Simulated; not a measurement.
# MgAl2C2: which structure is lowest, part 4 of 4

Aim: relax 2 candidate structures of MgAl2C2 by the same steps and rank them by energy.

DFT PBE, scalar-relativistic, plane waves, PAW.

### 8 Relaxing cell and atoms (candidate B)

A COD entry behind a cell of this session may itself be a prediction, so a difference from it is no test against experiment.

The input, input.yaml:

```yaml
crystal:
  lattice:
    - [-1.7671057682, 1.7671057682, 5.1773074085]
    - [1.7671057682, -1.7671057682, 5.1773074085]
    - [1.7671057682, 1.7671057682, -5.1773074085]
  atoms:
    - { symbol: Mg, position: [0.0, 0.0, 0.0] }
    - { symbol: Al, position: [0.25, 0.75, 0.5] }
    - { symbol: Al, position: [0.75, 0.25, 0.5] }
    - { symbol: C, position: [0.3451006866, 0.3451006866, 0.0] }
    - { symbol: C, position: [0.6548993134, 0.6548993134, 0.0] }
basis:
  ecutwfc: 420
kpoints:
  mp_grid: { grid: [14, 14, 14] }
hamiltonian:
  xc: pbe
scf:
  occupations: { method: gaussian, width: 0.1 }
output:
  forces: true
  stress: true
  eigenvalues: true
relax:
  adjacent_minimum: "off"
  f_tol: 0.01
  max_steps: 80
  cell: { stress_tol: 0.05 }
```

Started as:

```console
$ dft run input.yaml --threads 1 --pin off --max-ram 2560MiB --backend cpu --events-out ev --progress --plain --runs-dir out
```

Standard output:

```text
Warning: RAYON_NUM_THREADS=1 ignored (pool sized by the plan → 1); use --threads N
basis.fft_grid_basis auto: the FFT boxes are laid along the combinations [[1, 0, 1], [0, 1, 1], [0, 0, 1]] of the cell's own vectors, 3.534, 3.534 and 5.749 Å long. The dense box has 24×24×40 points. Along the cell's own vectors, as sized, it would have 40×40×40, 2.78 times as many. Of the 16 symmetry operations that the crystal satisfies within crystal.symmetry.tolerance (time reversal apart; of a slab, those that keep its plane) the dense box along the cell's own vectors carries 16, and the one as laid loses 12 of those. basis.fft_grid_basis: typed keeps the cell's own vectors: state it where this run's energies or levels are differenced outside the engine with another run's, or held beside a run that keeps those vectors.
Engine: dft, aarch64-unknown-linux-gnu
Pseudopotentials: kind: paw
Pseudopotential: Mg, paw, valence charge 10, recommended cutoff 420 eV (normal), Mg.paw
Pseudopotential: Al, paw, valence charge 3, recommended cutoff 420 eV (normal), Al.paw
Pseudopotential: C, paw, valence charge 4, recommended cutoff 420 eV (normal), C.paw
Functional definition: PBE
  parameter kappa = 0.804
  parameter beta = 0.06672455060314922
  exchange = pbe_x(kappa = kappa, mu = beta*pi^2/3)
  correlation = pbe_c(beta = beta)
Crystal: 5 atoms, lattice volume = 64.668 Å³
Basis set: ecut = 420 eV, 1289 PW (Γ), FFT grids on a1+a3, a2+a3, a3, exchange–correlation on 48×48×80 points (8 copies of the dense FFT grid, shifted against one another)
Bands: 17, of which v1, the nominal top of the filled ones, is band 12 counted from 1 (11 counted from 0)
Symmetry: 16 space group operations
Space group: I4/mmm (ITA 139), of the structure as read, at distance tolerance 4.0e-5 Å
k-points: 244 of 2744
Non-local potential: Mg, projectors of the file, l = 0: 3, l = 1: 2, l = 2: 1
Non-local potential: Al, projectors of the file, l = 0: 2, l = 1: 2, l = 2: 1
Non-local potential: C, projectors of the file, l = 0: 2, l = 1: 2, l = 2: 1
PAW form: soft (Blöchl's): semilocal exchange-correlation on the pseudo side does not see the compensation charge
PAW one-centre angular grid: Mg, 110 points (default); XC on 64 Gauss nodes
PAW one-centre angular grid: Al, 110 points (default); XC on 64 Gauss nodes
PAW one-centre angular grid: C, 110 points (default); XC on 64 Gauss nodes
Initial density: superposition of atomic densities (neutral atoms: chi_scale 0, normalization atom), corrected by the library's trained network
Initial wavefunctions: pseudopotential atomic-orbital guess
Functional: x = pbe(κ = 0.804, μ = 0.2195149727645171), c = pbe(β = 0.06672455060314922)
SCF iter   1: F=—  HF=-3498.527085 eV  |F-HF|=—  |Δ(HF+E_count)|=         —  Δρ=7.87e-3  dr2=5.73e-2  ethr=1.77e-3  ⟨swp⟩=5.3  Hψ=22798  notcnv=0
preconditioner: auto → Kerker (q_TF=auto, 2.313 Å⁻¹)  [metal: Δε(μ)=0.039 eV  Ē_g=9.341 eV  σ=0.100 eV  W_gap=0.22  n_scr=10 (ndim 8)  ℏωp=18.5 eV  f_vac=0.000  D(μ)=0.35/eV (n_scr^D=0)]
SCF iter   2: F=—  HF=-3498.516405 eV  |F-HF|=—  |Δ(HF+E_count)|=   1.07e-2  Δρ=3.37e-3  dr2=1.28e-2  ethr=2.39e-4  ⟨swp⟩=1.0  Hψ=6102  notcnv=0  defer=1
SCF iter   3: F=—  HF=-3498.514387 eV  |F-HF|=—  |Δ(HF+E_count)|=   2.02e-3  Δρ=1.42e-3  dr2=3.19e-3  ethr=5.35e-5  ⟨swp⟩=1.0  Hψ=3922  notcnv=0  defer=1
SCF iter   4: F=—  HF=-3498.513744 eV  |F-HF|=—  |Δ(HF+E_count)|=   6.43e-4  Δρ=3.17e-4  dr2=1.18e-4  ethr=1.33e-5  ⟨swp⟩=2.5  Hψ=5183  notcnv=0  defer=1
SCF iter   5: F=—  HF=-3498.513722 eV  |F-HF|=—  |Δ(HF+E_count)|=   2.24e-5  Δρ=1.19e-4  dr2=1.00e-5  ethr=4.90e-7  ⟨swp⟩=2.2  Hψ=6707  notcnv=0  defer=1
SCF iter   6: F=—  HF=-3498.513585 eV  |F-HF|=—  |Δ(HF+E_count)|=   1.36e-4  Δρ=2.98e-5  dr2=4.71e-7  ethr=4.18e-8  ⟨swp⟩=2.0  Hψ=6842  notcnv=0  defer=5
SCF iter   7: F=-3498.513585 eV  HF=-3498.513585 eV  |F-HF|=3.65e-9  |Δ(HF+E_count)|=   3.66e-8  Δρ=5.15e-6  dr2=1.39e-8  ethr=4.17e-10  ⟨swp⟩=8.4  Hψ=19353  notcnv=0
SCF 1 converged in 7 iterations: F = -3498.513585 eV  dr2 = 1.39e-8
relax step   1: F+E_penalty+E_count = -3498.51358539 eV  Δ(F+E_penalty+E_count) = +0.000e0 eV  max|allowed force component| = 8.041e-3 eV/Å  Δτ_max = 0.0000 Å  P = +0.085 GPa  Ω = 64.668 Å³  (7 SCF iters, dr2 threshold 1.00e-7 eV, accepted)
Crystal: 5 atoms, lattice volume = 64.914 Å³
Initial density: handed on by an earlier stage of this run
Initial wavefunctions: those handed on with the density
iter 1 solved again at ethr=3.46e-7 eV; its pass at ethr=3.10e-3 eV (dr2=8.30e-5 eV) is discarded
SCF iter   1: F=—  HF=-3498.513513 eV  |F-HF|=—  |Δ(HF+E_count)|=         —  Δρ=3.88e-4  dr2=8.90e-5  ethr=3.46e-7  ⟨swp⟩=2.0  Hψ=25052  notcnv=0
preconditioner: auto → Kerker (q_TF=auto, 2.311 Å⁻¹)  [metal: Δε(μ)=0.009 eV  Ē_g=9.270 eV  σ=0.100 eV  W_gap=0.05  n_scr=10 (ndim 8)  ℏωp=18.4 eV  f_vac=0.000  D(μ)=0.49/eV (n_scr^D=0)]
SCF iter   2: F=—  HF=-3498.513365 eV  |F-HF|=—  |Δ(HF+E_count)|=   1.47e-4  Δρ=2.08e-4  dr2=2.98e-5  ethr=3.46e-7  ⟨swp⟩=1.7  Hψ=5387  notcnv=0
SCF iter   3: F=—  HF=-3498.513362 eV  |F-HF|=—  |Δ(HF+E_count)|=   3.01e-6  Δρ=5.81e-5  dr2=4.46e-6  ethr=1.24e-7  ⟨swp⟩=1.1  Hψ=4171  notcnv=0
SCF iter   4: F=-3498.513361 eV  HF=-3498.513361 eV  |F-HF|=1.10e-7  |Δ(HF+E_count)|=   9.50e-7  Δρ=1.55e-5  dr2=2.64e-7  ethr=1.51e-9  ⟨swp⟩=3.3  Hψ=15099  notcnv=0
SCF 2 converged in 4 iterations: F = -3498.513361 eV  dr2 = 2.64e-7
relax step   2: F+E_penalty+E_count = -3498.51336135 eV  Δ(F+E_penalty+E_count) = +2.240e-4 eV  max|allowed force component| = 2.841e-2 eV/Å  Δτ_max = 0.0033 Å  P = -0.042 GPa  Ω = 64.914 Å³  energy of the carried Pulay correction = -2.973e-4 eV  (4 SCF iters, dr2 threshold 3.61e-7 eV, accepted)
Crystal: 5 atoms, lattice volume = 64.785 Å³
iter 1 solved again at ethr=1.00e-7 eV; its pass at ethr=3.10e-3 eV (dr2=2.41e-5 eV) is discarded
SCF iter   1: F=—  HF=-3498.513803 eV  |F-HF|=—  |Δ(HF+E_count)|=         —  Δρ=2.35e-4  dr2=2.44e-5  ethr=1.00e-7  ⟨swp⟩=2.0  Hψ=24929  notcnv=0
preconditioner: auto → Kerker (q_TF=auto, 2.312 Å⁻¹)  [metal: Δε(μ)=0.007 eV  Ē_g=9.280 eV  σ=0.100 eV  W_gap=0.04  n_scr=10 (ndim 8)  ℏωp=18.5 eV  f_vac=0.000  D(μ)=0.48/eV (n_scr^D=0)]
SCF iter   2: F=—  HF=-3498.513665 eV  |F-HF|=—  |Δ(HF+E_count)|=   1.38e-4  Δρ=1.16e-4  dr2=4.86e-6  ethr=1.00e-7  ⟨swp⟩=2.4  Hψ=5861  notcnv=0
SCF iter   3: F=—  HF=-3498.513665 eV  |F-HF|=—  |Δ(HF+E_count)|=   1.67e-7  Δρ=2.83e-5  dr2=4.32e-7  ethr=2.03e-8  ⟨swp⟩=2.4  Hψ=5791  notcnv=0
SCF iter   4: F=-3498.513665 eV  HF=-3498.513665 eV  |F-HF|=1.98e-8  |Δ(HF+E_count)|=   2.14e-8  Δρ=6.13e-6  dr2=4.69e-8  ethr=3.22e-10  ⟨swp⟩=4.1  Hψ=13340  notcnv=0
SCF 3 converged in 4 iterations: F = -3498.513665 eV  dr2 = 4.69e-8
relax step   3: F+E_penalty+E_count = -3498.51366508 eV  Δ(F+E_penalty+E_count) = -3.037e-4 eV  max|allowed force component| = 1.049e-2 eV/Å  Δτ_max = 0.0025 Å  P = +0.018 GPa  Ω = 64.785 Å³  energy of the carried Pulay correction = -1.424e-4 eV  (4 SCF iters, dr2 threshold 7.73e-8 eV, accepted)
Crystal: 5 atoms, lattice volume = 64.801 Å³
iter 1 solved again at ethr=2.35e-7 eV; its pass at ethr=3.10e-3 eV (dr2=5.64e-5 eV) is discarded
SCF iter   1: F=—  HF=-3498.513792 eV  |F-HF|=—  |Δ(HF+E_count)|=         —  Δρ=2.26e-4  dr2=5.94e-5  ethr=2.35e-7  ⟨swp⟩=1.0  Hψ=21661  notcnv=0
preconditioner: auto → Kerker (q_TF=auto, 2.312 Å⁻¹)  [metal: Δε(μ)=0.009 eV  Ē_g=9.276 eV  σ=0.100 eV  W_gap=0.05  n_scr=10 (ndim 8)  ℏωp=18.5 eV  f_vac=0.000  D(μ)=0.49/eV (n_scr^D=0)]
SCF iter   2: F=—  HF=-3498.513649 eV  |F-HF|=—  |Δ(HF+E_count)|=   1.43e-4  Δρ=1.12e-4  dr2=1.85e-5  ethr=2.35e-7  ⟨swp⟩=1.0  Hψ=4148  notcnv=0
SCF iter   3: F=—  HF=-3498.513644 eV  |F-HF|=—  |Δ(HF+E_count)|=   4.72e-6  Δρ=2.05e-5  dr2=9.19e-7  ethr=7.71e-8  ⟨swp⟩=2.0  Hψ=5397  notcnv=0
SCF iter   4: F=—  HF=-3498.513643 eV  |F-HF|=—  |Δ(HF+E_count)|=   1.28e-6  Δρ=8.52e-6  dr2=1.14e-7  ethr=3.83e-9  ⟨swp⟩=2.5  Hψ=5428  notcnv=0
SCF iter   5: F=-3498.513643 eV  HF=-3498.513643 eV  |F-HF|=1.48e-9  |Δ(HF+E_count)|=   3.43e-8  Δρ=1.90e-6  dr2=4.16e-9  ethr=2.87e-11  ⟨swp⟩=3.3  Hψ=15901  notcnv=0
SCF 4 converged in 5 iterations: F = -3498.513643 eV  dr2 = 4.16e-9
relax step   4: F+E_penalty+E_count = -3498.51364314 eV  Δ(F+E_penalty+E_count) = +2.194e-5 eV  max|allowed force component| = 1.136e-2 eV/Å  Δτ_max = 0.0017 Å  P = -0.078 GPa  Ω = 64.801 Å³  energy of the carried Pulay correction = -1.625e-4 eV  (5 SCF iters, dr2 threshold 6.88e-9 eV, rejected (line search))
Crystal: 5 atoms, lattice volume = 64.777 Å³
iter 1 solved again at ethr=1.19e-7 eV; its pass at ethr=3.10e-3 eV (dr2=2.85e-5 eV) is discarded
SCF iter   1: F=—  HF=-3498.513827 eV  |F-HF|=—  |Δ(HF+E_count)|=         —  Δρ=1.52e-4  dr2=2.94e-5  ethr=1.19e-7  ⟨swp⟩=1.0  Hψ=21646  notcnv=0
preconditioner: auto → Kerker (q_TF=auto, 2.312 Å⁻¹)  [metal: Δε(μ)=0.005 eV  Ē_g=9.282 eV  σ=0.100 eV  W_gap=0.03  n_scr=10 (ndim 8)  ℏωp=18.5 eV  f_vac=0.000  D(μ)=0.48/eV (n_scr^D=0)]
SCF iter   2: F=—  HF=-3498.513689 eV  |F-HF|=—  |Δ(HF+E_count)|=   1.38e-4  Δρ=6.78e-5  dr2=7.40e-6  ethr=1.19e-7  ⟨swp⟩=1.2  Hψ=4373  notcnv=0
SCF iter   3: F=—  HF=-3498.513686 eV  |F-HF|=—  |Δ(HF+E_count)|=   3.40e-6  Δρ=1.40e-5  dr2=6.10e-7  ethr=3.08e-8  ⟨swp⟩=2.1  Hψ=5250  notcnv=0
SCF iter   4: F=—  HF=-3498.513685 eV  |F-HF|=—  |Δ(HF+E_count)|=   7.11e-7  Δρ=5.71e-6  dr2=5.82e-8  ethr=2.54e-9  ⟨swp⟩=2.1  Hψ=5183  notcnv=0
SCF iter   5: F=—  HF=-3498.513685 eV  |F-HF|=—  |Δ(HF+E_count)|=   1.78e-8  Δρ=1.41e-6  dr2=1.52e-9  ethr=2.42e-10  ⟨swp⟩=2.0  Hψ=5402  notcnv=0
SCF iter   6: F=—  HF=-3498.513685 eV  |F-HF|=—  |Δ(HF+E_count)|=  9.37e-11  Δρ=2.44e-7  dr2=5.50e-11  ethr=6.33e-12  ⟨swp⟩=2.4  Hψ=6108  notcnv=0
SCF iter   7: F=-3498.513685 eV  HF=-3498.513685 eV  |F-HF|=0.00e0  |Δ(HF+E_count)|=    0.00e0  Δρ=6.09e-8  dr2=2.80e-12  ethr=1.00e-12  ⟨swp⟩=4.0  Hψ=12633  notcnv=0
SCF 5 converged in 7 iterations: F = -3498.513685 eV  dr2 = 2.80e-12
relax step   5: F+E_penalty+E_count = -3498.51368504 eV  Δ(F+E_penalty+E_count) = -1.996e-5 eV  max|allowed force component| = 2.058e-3 eV/Å  Δτ_max = 0.0008 Å  P = +0.003 GPa  Ω = 64.777 Å³  energy of the carried Pulay correction = -1.336e-4 eV  (7 SCF iters, accepted)
Initial wavefunctions: pseudopotential atomic-orbital guess (no wavefunctions were taken with the density)
iter 1 solved again at ethr=1.30e-7 eV; its pass at ethr=3.10e-3 eV (dr2=3.11e-5 eV) is discarded
SCF iter   1: F=—  HF=-3498.513959 eV  |F-HF|=—  |Δ(HF+E_count)|=         —  Δρ=1.35e-5  dr2=2.61e-8  ethr=1.30e-7  ⟨swp⟩=3.1  Hψ=33238  notcnv=0
SCF iter   2: F=—  HF=-3498.513827 eV  |F-HF|=—  |Δ(HF+E_count)|=   1.32e-4  Δρ=6.96e-6  dr2=4.12e-9  ethr=1.09e-10  ⟨swp⟩=3.4  Hψ=9521  notcnv=0
SCF iter   3: F=—  HF=-3498.513827 eV  |F-HF|=—  |Δ(HF+E_count)|=   8.57e-8  Δρ=3.78e-6  dr2=1.54e-9  ethr=1.72e-11  ⟨swp⟩=1.4  Hψ=4936  notcnv=0
SCF iter   4: F=—  HF=-3498.513827 eV  |F-HF|=—  |Δ(HF+E_count)|=   3.27e-8  Δρ=3.57e-7  dr2=1.03e-10  ethr=6.40e-12  ⟨swp⟩=2.0  Hψ=6044  notcnv=0
SCF iter   5: F=-3498.513827 eV  HF=-3498.513827 eV  |F-HF|=2.36e-11  |Δ(HF+E_count)|=  5.00e-12  Δρ=1.82e-7  dr2=3.95e-11  ethr=1.00e-12  ⟨swp⟩=4.3  Hψ=13235  notcnv=0
SCF 6 converged in 5 iterations: F = -3498.513827 eV  dr2 = 3.95e-11
relax step   6: F+E_penalty+E_count = -3498.51382720 eV  Δ(F+E_penalty+E_count) = -1.422e-4 eV  max|allowed force component| = 2.072e-3 eV/Å  Δτ_max = 0.0000 Å  P = +0.006 GPa  Ω = 64.777 Å³  stress off target by 1.55e-2 GPa  SCF on the basis re-selected at this cell (its energy is not comparable with the rows above)  (5 SCF iters)
basis re-selected at this cell: Δ(F+E_penalty+E_count) = -1.422e-4 eV, ΔP = +0.003 GPa vs the last step (what re-selecting the basis moved, of the pressure what is left beyond the Pulay correction that the steps carried, after the strain that the cell walked since its last selection, with what the two solves' SCF thresholds leave and, on support functions, any second-order correction that the steps lacked; it is no measure of the basis error at this ecutwfc). This SCF's stress stands 1.55e-2 GPa from its target on what of the cell is left free (relax.cell.stress_tol is 5.00e-2 GPa) and its largest allowed force component is 2.07e-3 eV/Å (relax.f_tol is 1.00e-2 eV/Å): within both
SCF converged after 5 iterations
Free energy (F): -3498.513827 eV
Harris-Foulkes:  -3498.513827 eV  (|F-HF|=2.36e-11)
Internal energy: -3498.511414 eV  (E = F + TS)
E sigma→0 (E₀):  -3498.512620 eV
Entropy (-TS):   -0.002414 eV (-0.483 meV/atom)
Fermi energy:    7.929068 eV
--- Per-component energies (eV) ---
  E_band       = -316.302764
  E_kinetic    = 303.515604
  E_local      = -1811.436885  (includes V_loc(G=0)·N_el)
  E_nonlocal   = 168.876319
  E_hartree    = 645.026665
  E_xc         = -206.546065
  E_vxc        = -216.951700  (∫ρ·V_xc dr)
  E_paw        = -1426.412224  (= ΣΔE_a)
  E_vpaw       = -50.359394  (= ΣTr[D̂ρ^β])
  E_aug_tail   = 0.000004  (compensation charges beyond the density's cutoff)
  E_ewald      = -1171.534832
  E_smearing   = -0.002414  (= −TS)
  E_closure    = -0.000000  (closes the sum)
  Σ components = -3498.513827   (vs F -3498.513827, Δ=0.00e0)
--- Forces (eV/Å), atoms counted from 1 ---
  atom   1  Mg    -0.00000000     0.00000000     0.00000000
  atom   2  Al     0.00000000     0.00000000     0.00000000
  atom   3  Al     0.00000000     0.00000000     0.00000000
  atom   4  C     -0.00000000    -0.00000000     0.00207153
  atom   5  C     -0.00000000    -0.00000000    -0.00207153
  max |Σ_I F_I| component: 1.08e-16 eV/Å
--- Stress (GPa, compression-positive) ---
        0.001019       0.000000      -0.000000
        0.000000       0.001019       0.000000
        0.000000      -0.000000       0.015497
  P = ⅓ Tr σ = 0.0058 GPa (0.058 kbar)
--- Band table (eV; the first three rows and the last of 244) ---
  k-point 0: bands = ["-69.5026", "-36.2741", "-36.2441", "-36.2441", "-5.9238", "-2.0136", "3.1585", "4.1518", "4.1518", "5.0789", "6.7719", "6.7719", "8.6153", "11.5243", "11.7905", "12.3958", "15.5810"]
  k-point 1: bands = ["-69.5025", "-36.2741", "-36.2443", "-36.2443", "-5.8254", "-2.0191", "3.2560", "3.6274", "3.9353", "5.8061", "6.1929", "6.5800", "9.1388", "11.7516", "11.8991", "12.4919", "14.4462"]
  k-point 2: bands = ["-69.5025", "-36.2740", "-36.2448", "-36.2448", "-5.5339", "-2.0502", "3.0905", "3.4078", "3.5354", "5.2131", "6.1109", "6.8972", "9.6414", "11.7069", "12.6650", "12.8874", "13.3755"]
  k-point 243: bands = ["-69.5026", "-36.2741", "-36.2441", "-36.2441", "-5.7405", "-2.6156", "3.4917", "4.0341", "4.0341", "6.0299", "7.0691", "7.0691", "10.2288", "10.5387", "10.6515", "11.5372", "14.4385"]
--- Relaxed structure (5 steps of the walk, 4 accepted, 1 SCFs on fresh bases) ---
  F+E_penalty+E_count = -3498.51382720 eV   max|allowed force component| = 2.072e-3 eV/Å   (the final SCF, on the basis selected at the relaxed cell)
  cell:  # Å, volume = 64.7770 Å³
    - [-1.7661265770326193, 1.7661265770326193, 5.191787490306427]
    - [1.7661265770326193, -1.7661265770326193, 5.191787490306427]
    - [1.7661265770326193, 1.7661265770326193, -5.191787490306427]
  atoms:
    - { symbol: Mg, position: [8.376571734608493e-21, 8.376571734608441e-21, -2.5544018860599996e-35] }
    - { symbol: Al, position: [0.25000000000000006, 0.75, 0.5] }
    - { symbol: Al, position: [0.75, 0.25000000000000006, 0.5] }
    - { symbol: C, position: [0.3451074425787511, 0.3451074425787511, 3.331465120774983e-35] }
    - { symbol: C, position: [0.6548925574212489, 0.6548925574212489, 3.194957152102628e-35] }
```

Wall time 99 s (1 thread of Arm Neoverse V1, shared host); peak memory 0.5 GiB.

Step by step:

| step | energy from step 1 (eV/cell) | largest force component (eV/Å) | pressure (GPa) | volume (Å³) |
| --- | --- | --- | --- | --- |
| 1 | 0.0000 | 0.0080 | 0.08 | 64.67 |
| 2 | 0.0002 | 0.0284 | -0.04 | 64.91 |
| 3 | -0.0001 | 0.0105 | 0.02 | 64.78 |
| 4 | -0.0001 | 0.0114 | -0.08 | 64.80 |
| 5 | -0.0001 | 0.0021 | 0.00 | 64.78 |
| 6 | -0.0002 | 0.0021 | 0.01 | 64.78 |

Step 1 is the start. Step 6 repeats the geometry before it on a plane-wave basis chosen anew for that cell, so its energy need not be comparable with the rows above. Step 4 was tried and not accepted.

Lengths and angles in the start's conventional setting:

|  | before | after | change |
| --- | --- | --- | --- |
| a (Å) | 3.534 | 3.532 | -0.1 % |
| b (Å) | 3.534 | 3.532 | -0.1 % |
| c (Å) | 10.355 | 10.384 | +0.3 % |
| volume (Å³/atom) | 12.93 | 12.96 | +0.2 % |
| shortest distance (Å) | 2.023 | 2.023 | 0.0 % |
| space group (0.01 Å) | I4/mmm | I4/mmm | same |

Forces and stress were held to the start's 16 operations: a distortion of lower symmetry was not tested.

### 9 Changing settings: mp_grid.shift [0.5, 0.5, 0.5]

The input, input.yaml:

```yaml
crystal:
  lattice:
    - [-1.766126577, 1.766126577, 5.1917874903]
    - [1.766126577, -1.766126577, 5.1917874903]
    - [1.766126577, 1.766126577, -5.1917874903]
  atoms:
    - { symbol: Mg, position: [0.0, 0.0, 0.0] }
    - { symbol: Al, position: [0.25, 0.75, 0.5] }
    - { symbol: Al, position: [0.75, 0.25, 0.5] }
    - { symbol: C, position: [0.3451074426, 0.3451074426, 0.0] }
    - { symbol: C, position: [0.6548925574, 0.6548925574, 0.0] }
basis:
  ecutwfc: 420
kpoints:
  mp_grid: { grid: [14, 14, 14], shift: [0.5, 0.5, 0.5] }
hamiltonian:
  xc: pbe
scf:
  occupations: { method: gaussian, width: 0.1 }
output:
  forces: true
  eigenvalues: true
  stress: true
```

Started as:

```console
$ dft run input.yaml --threads 1 --pin off --max-ram 2560MiB --backend cpu --events-out ev --progress --plain --runs-dir out
```

Standard output, cut to the lines that bear on the results:

```text
Warning: RAYON_NUM_THREADS=1 ignored (pool sized by the plan → 1); use --threads N
[...]
[... 5 set-up lines as earlier in the session ...]
[...]
Crystal: 5 atoms, lattice volume = 64.777 Å³
[...]
  atom   5  C     -0.00000000    -0.00000000    -0.00226015
[...]
--- Stress (GPa, compression-positive) ---
        0.002560      -0.000000      -0.000000
       -0.000000       0.002560       0.000000
        0.000000       0.000000       0.019830
  P = ⅓ Tr σ = 0.0083 GPa (0.083 kbar)
--- Band table (eV; the first three rows and the last of 240) ---
  k-point 0: bands = ["-69.5015", "-36.2730", "-36.2432", "-36.2432", "-5.8236", "-2.0270", "3.2379", "3.6561", "3.9331", "5.8048", "6.1998", "6.5841", "9.1490", "11.7338", "11.8631", "12.5359", "14.4490"]
[...]
```

Wall time 15 s (1 thread of Arm Neoverse V1, shared host); peak memory 0.46 GiB.

```
    run     ending  energy change  pressure (GPa)  gap (eV)  force (eV/Å)  cycles  time
 step 8  converged              0             0.0      0.00          0.00       -  99 s
variant  converged   0.0 meV/atom             0.0      0.00          0.00       7  15 s
```

Changing the k-point mesh hardly moves the energy: 0.0 meV/atom.

### 10 Ranking

This closing draws on all 4 parts.

Formation energies count from the elements, computed with the same settings in runs not shown here.

| candidate | start | space group at the end | atoms | volume (Å³/atom) | energy above the lowest (meV/atom) | gap on the mesh (eV) | formation energy (eV/atom) |
| --- | --- | --- | --- | --- | --- | --- | --- |
| A | ThCr2Si2 type (I4/mmm, No. 139) | I4/mmm | 5 | 12.96 | 0.0 | 0.00 | +0.437 |
| B | CaSi2Ni2 type (I4/mmm, No. 139) | I4/mmm | 5 | 12.96 | 0.0 | 0.00 | +0.437 |

**Reading.** A and B end within 0.1 meV/atom of each other in the same space group, most likely the same structure. The ranking holds among these candidates alone. The lowest formation energy here, +0.44 eV/atom, is positive, so the elements lie lower than the structures tried; another structure of the compound can lie lower.
